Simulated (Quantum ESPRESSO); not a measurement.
## IrRu under changes of volume

One of the cells (13.932 Å³/atom); the others are scaled copies at fixed shape and fractional positions:

```xyz
2
Lattice="1.3481 0.7784 4.4258 -1.3481 0.7784 4.4258 0.0000 -1.5567 4.4258" Properties=species:S:1:pos:R:3 pbc="T T T"
Ir    0.0000    0.0000    0.0000
Ru    0.0000    0.0000    6.6387
```

The cell comes from a database or a generator and needn't be the stable form of this composition.

```yaml
Program: Quantum ESPRESSO 7.5
Functional: PBEsol
Potentials_or_basis: GBRV 1.5 PBEsol
Cutoff: 612 eV
Density_cutoff: 4898 eV
k_mesh: 11 × 11 × 11
Occupations: fermi-dirac, width 0.05 eV
Spin: no spin polarisation
```

| volume (Å³/atom) | energy over the lowest point (meV/atom) | pressure (GPa) |
| --- | --- | --- |
| 13.096 | 31.50 | 17.9 |
| 13.375 | 8.29 | 8.8 |
| 13.654 | 0.00 | 0.8 |
| 13.932 | 4.92 | -6.4 |
| 14.211 | 21.56 | -12.7 |
| 14.490 | ? | ? |
| 14.768 | 84.72 | -23.2 |

Question: What does the run at 14.490 Å³/atom give?

Answer: Energy over the lowest point 48.55 meV/atom; pressure -18.3 GPa.

Worked out: A Birch-Murnaghan fit of order 3 (a polynomial in V^(-2/3)) to the other rows has its minimum at 13.68 Å³/atom with B0 = V·E''(V) = 368 GPa and B' = 4.9 at fixed shape and positions, which overstates the stiffness. It gives 48.60 meV/atom at 14.490 Å³/atom, against the run's 48.55, and -dE/dV = -18.3 GPa, against -18.3.

Energies are extrapolated to zero smearing.

Time and hardware: 7 timed runs behind this (PBEsol single point; inputs of 2 atoms) needed 1.9 to 2.2 min of wall time each (median 2.1 min), on 2 MPI ranks of AMD EPYC 7571. Launch command: `OMP_NUM_THREADS=1 mpirun -n 2 pw.x -nk 2 -in pw.in > pw.out`. The hosts were shared with other jobs.
